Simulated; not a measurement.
# Sn in [Kr] 4d10 5s2 5p2: an all-electron calculation

What are the levels of neutral tin, how large are its shells, and how does its energy divide?

Program: a radial shooting solver on a logarithmic mesh, Libxc functionals. Level of theory: scalar-relativistic Kohn-Sham, revPBE, spin-polarised, spherical densities, point nucleus; open shells are filled with parallel spins first. These are calculated values, not measurements, unless marked.

### 1 Starting point

| Property | Result |
| --- | --- |
| element | tin (Z = 50) |
| charge | 0 |
| electrons | 50 |
| configuration | [Kr] 4d10 5s2 5p2 |

The outer shells:

Sn
```
[Kr] core
4d [↑↓][↑↓][↑↓][↑↓][↑↓]
5s [↑↓]
5p [↑ ][↑ ][  ]
```

### 2 The calculation

The run's settings:

```text
Z 50
configuration [Kr] 4d10 5s2 5p2 6s0 4f0 5d0 6p0
relativity scalar-relativistic
functional pbe_r,pbe
spin polarised
nucleus point
c 137.035999084
```

Launch:

```bash
$ python run_ks.py task.json out
```

The same process makes all the runs of this session.

Q: Predict the outcome of this run.

As calculated:

| quantity | value |
| --- | --- |
| total energy | -6177.46247 hartree |
| exchange-correlation share of it | 2.67 % |
| −T/E | 1.0441 |
| highest occupied level | 5p up, -4.127 eV |
| most extended occupied level | 5p up, <r> = 3.20 bohr |
| radius at density 0.001 e/bohr³ | 4.70 bohr |
| maxima of the radial density | 4 |
| ionisation energy, NIST | 7.344 (exp.) eV |

**Reading.** 5 principal shells are occupied and 4 maxima appear in the radial density; where shells overlap, one shows as a shoulder or not at all. −T/E is 1.044: with relativity the kinetic term as defined here no longer equals −E. Minus the highest eigenvalue, 4.127 eV, is 56 % of the tabulated ionisation energy (7.344 eV); the potential of a semilocal functional falls off too fast, so its top eigenvalue is too shallow. Open shells are spherical and high-spin; term and fine-structure splittings are not resolved. Spin-orbit splitting is averaged out at the scalar-relativistic level.

**Sources of the measured values.**

NIST reports: ionisation energy of Sn 7.34392 eV.

The run behind this took 0.33 s (wall time) on one thread (processor not recorded).
